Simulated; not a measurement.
Molecular dynamics of Rb2MoAs2O9

Input:

```yaml
accuracy: low
crystal:
  lattice:
    - [7.666093, 0.0, 0.0]
    - [0.273997, 7.788792, 0.0]
    - [1.977168, 3.064689, 8.482087]
  atoms:
    - { symbol: Rb, position: [0.083643, 0.74743, 0.634543] }
    - { symbol: Rb, position: [0.810433, 0.168646, 0.881173] }
    - { symbol: Rb, position: [0.916357, 0.25257, 0.365457] }
    - { symbol: Rb, position: [0.189567, 0.831354, 0.118827] }
    - { symbol: Mo, position: [0.573883, 0.76332, 0.745269] }
    - { symbol: Mo, position: [0.426117, 0.23668, 0.254731] }
    - { symbol: As, position: [0.68339, 0.65199, 0.098168] }
    - { symbol: As, position: [0.31661, 0.34801, 0.901832] }
    - { symbol: As, position: [0.327708, 0.164044, 0.642325] }
    - { symbol: As, position: [0.672292, 0.835956, 0.357675] }
    - { symbol: O, position: [0.269095, 0.05249, 0.335431] }
    - { symbol: O, position: [0.517041, 0.777641, 0.53733] }
    - { symbol: O, position: [0.713008, 0.578104, 0.767266] }
    - { symbol: O, position: [0.286992, 0.421896, 0.232734] }
    - { symbol: O, position: [0.344864, 0.940142, 0.754575] }
    - { symbol: O, position: [0.66917, 0.419252, 0.160594] }
    - { symbol: O, position: [0.482959, 0.222359, 0.46267] }
    - { symbol: O, position: [0.431008, 0.296637, 0.729452] }
    - { symbol: O, position: [0.655136, 0.059858, 0.245425] }
    - { symbol: O, position: [0.887139, 0.751344, 0.024795] }
    - { symbol: O, position: [0.112861, 0.248656, 0.975205] }
    - { symbol: O, position: [0.119138, 0.219318, 0.624395] }
    - { symbol: O, position: [0.538594, 0.753239, 0.972513] }
    - { symbol: O, position: [0.568992, 0.703363, 0.270548] }
    - { symbol: O, position: [0.730905, 0.94751, 0.664569] }
    - { symbol: O, position: [0.33083, 0.580748, 0.839406] }
    - { symbol: O, position: [0.880862, 0.780682, 0.375605] }
    - { symbol: O, position: [0.461406, 0.246761, 0.027487] }
basis:
  ecutwfc: 420.0
kpoints:
  mp_grid: { grid: [1, 1, 1] }
hamiltonian:
  xc: pbe
scf:
  occupations: { method: fermi_dirac, width: 0.05 }
  lower_state_search: "off"
md:
  timestep: 1.5
  n_steps: 400
  ensemble: nvt_nose_hoover
  temperature: 800.0
  initial_velocities: maxwell_boltzmann
  seed: 219327
  nose_hoover: { tau: 100.0, chain_length: 3 }
```

Command:

```bash
$ dft run input.yaml --threads 2 --pin off --max-ram 5120MiB --backend cpu --events-out ev --progress --plain --runs-dir out
```

It starts from an unrelaxed structure (largest force component 1.31 eV/Å).

Output, in part (step lines):

```
md step     0: t =     0.00 fs  T =   800.0 K  F+E_penalty+E_count = -52621.30268033 eV  E_kin = 2.792016 eV  conserved = -52618.51066436 eV  (11 SCF iters)
md step     1: t =     1.50 fs  T =   779.1 K  F+E_penalty+E_count = -52621.22870708 eV  E_kin = 2.719002 eV  conserved = -52618.50970927 eV  (11 SCF iters)
md step     2: t =     3.00 fs  T =   740.1 K  F+E_penalty+E_count = -52621.09127017 eV  E_kin = 2.582861 eV  conserved = -52618.50845129 eV  (11 SCF iters)
md step     3: t =     4.50 fs  T =   688.5 K  F+E_penalty+E_count = -52620.90963613 eV  E_kin = 2.402745 eV  conserved = -52618.50705438 eV  (11 SCF iters)
md step     4: t =     6.00 fs  T =   630.5 K  F+E_penalty+E_count = -52620.70567975 eV  E_kin = 2.200451 eV  conserved = -52618.50564919 eV  (11 SCF iters)
md step     5: t =     7.50 fs  T =   572.5 K  F+E_penalty+E_count = -52620.50162412 eV  E_kin = 1.998112 eV  conserved = -52618.50436533 eV  (6 SCF iters)
md step     6: t =     9.00 fs  T =   520.3 K  F+E_penalty+E_count = -52620.31781185 eV  E_kin = 1.815954 eV  conserved = -52618.50334824 eV  (5 SCF iters)
md step     7: t =    10.50 fs  T =   478.5 K  F+E_penalty+E_count = -52620.17032432 eV  E_kin = 1.669929 eV  conserved = -52618.50274230 eV  (4 SCF iters)
[... lines left out ...]
md step   400: t =   600.00 fs  T =   912.9 K  F+E_penalty+E_count = -52618.41499611 eV  E_kin = 3.185922 eV  conserved = -52618.50028196 eV  (11 SCF iters)
```

The steps, from the saved trajectory:

| time (fs) | T (K) | potential energy less start (eV) | conserved less start (meV/atom) |
| --- | --- | --- | --- |
| 0 | 800 | 0.000 | 0.00 |
| 19.5 | 445 | 1.257 | 0.12 |
| 39 | 483 | 1.185 | 0.12 |
| 58.5 | 506 | 1.234 | 0.13 |
| 78 | 399 | 1.765 | 0.19 |
| 97.5 | 452 | 1.740 | 0.18 |
| 117 | 557 | 1.538 | 0.14 |
| 136.5 | 571 | 1.626 | 0.19 |
| 156 | 631 | 1.549 | 0.13 |
| 175.5 | 551 | 1.962 | 0.25 |
| 195 | 587 | 1.994 | 0.27 |
| 214.5 | 610 | 2.096 | 0.31 |
| 234 | 572 | 2.418 | 0.35 |
| 253.5 | 630 | 2.401 | 0.33 |
| 273 | 782 | 2.084 | 0.34 |
| 292.5 | 815 | 2.175 | 0.31 |
| 312 | 692 | 2.778 | 0.50 |
| 331.5 | 730 | 2.824 | 0.52 |
| 351 | 722 | 3.001 | 0.52 |
| 370.5 | 537 | 3.773 | 0.52 |
| 390 | 676 | 3.441 | 0.58 |
| 409.5 | 882 | 2.904 | 0.40 |
| 429 | 819 | 3.271 | 0.53 |
| 448.5 | 963 | 2.899 | 0.44 |
| 468 | 874 | 3.292 | 0.55 |
| 487.5 | 960 | 3.028 | 0.52 |
| 507 | 820 | 3.502 | 0.62 |
| 526.5 | 697 | 3.880 | 0.60 |
| 546 | 792 | 3.496 | 0.57 |
| 565.5 | 690 | 3.788 | 0.54 |
| 585 | 825 | 3.257 | 0.50 |

All steps were run. The conserved energy stayed within 0.78 meV per atom of its start (net change 0.37 meV per atom), so the integration is sound. A run of 0.6 ps of so small a system gives no equilibrium averages. Limits of this set-up: coarse k mesh, low accuracy level.

Mean squared displacements from the first frame to the last, about the centre of mass: Rb 0.35 Å², Mo 0.02 Å², As 0.06 Å², O 0.18 Å².

Last frame:

```xyz
28
Lattice="7.6661 0.0000 0.0000 0.2740 7.7888 0.0000 1.9772 3.0647 8.4821" Properties=species:S:1:pos:R:3
Rb 1.987 7.006 4.835
Rb 7.854 4.385 7.444
Rb 7.987 3.162 3.524
Rb 1.947 7.027 0.723
Mo 6.184 8.221 6.265
Mo 3.686 2.716 2.187
As 5.668 5.214 0.814
As 4.299 5.758 7.736
As 3.827 3.418 5.449
As 6.028 7.318 3.089
O 2.655 1.564 3.014
O 5.257 7.236 4.663
O 7.399 7.017 6.456
O 2.878 4.211 2.418
O 4.350 9.948 6.526
O 5.444 3.532 1.364
O 4.832 3.172 4.087
O 4.881 4.884 6.352
O 5.555 1.052 2.326
O 7.244 5.323 0.502
O 2.733 5.406 8.209
O 2.229 3.814 5.218
O 6.655 9.105 8.059
O 5.027 6.166 2.195
O 7.039 9.405 5.546
O 4.743 7.445 7.610
O 7.412 6.613 3.343
O 3.583 1.963 0.392
```

Time of the run: 12 min on 2 threads of Intel(R) Xeon(R) CPU @ 2.80GHz (Skylake/Cascade Lake), on a shared host, peak memory 0.69 GiB.
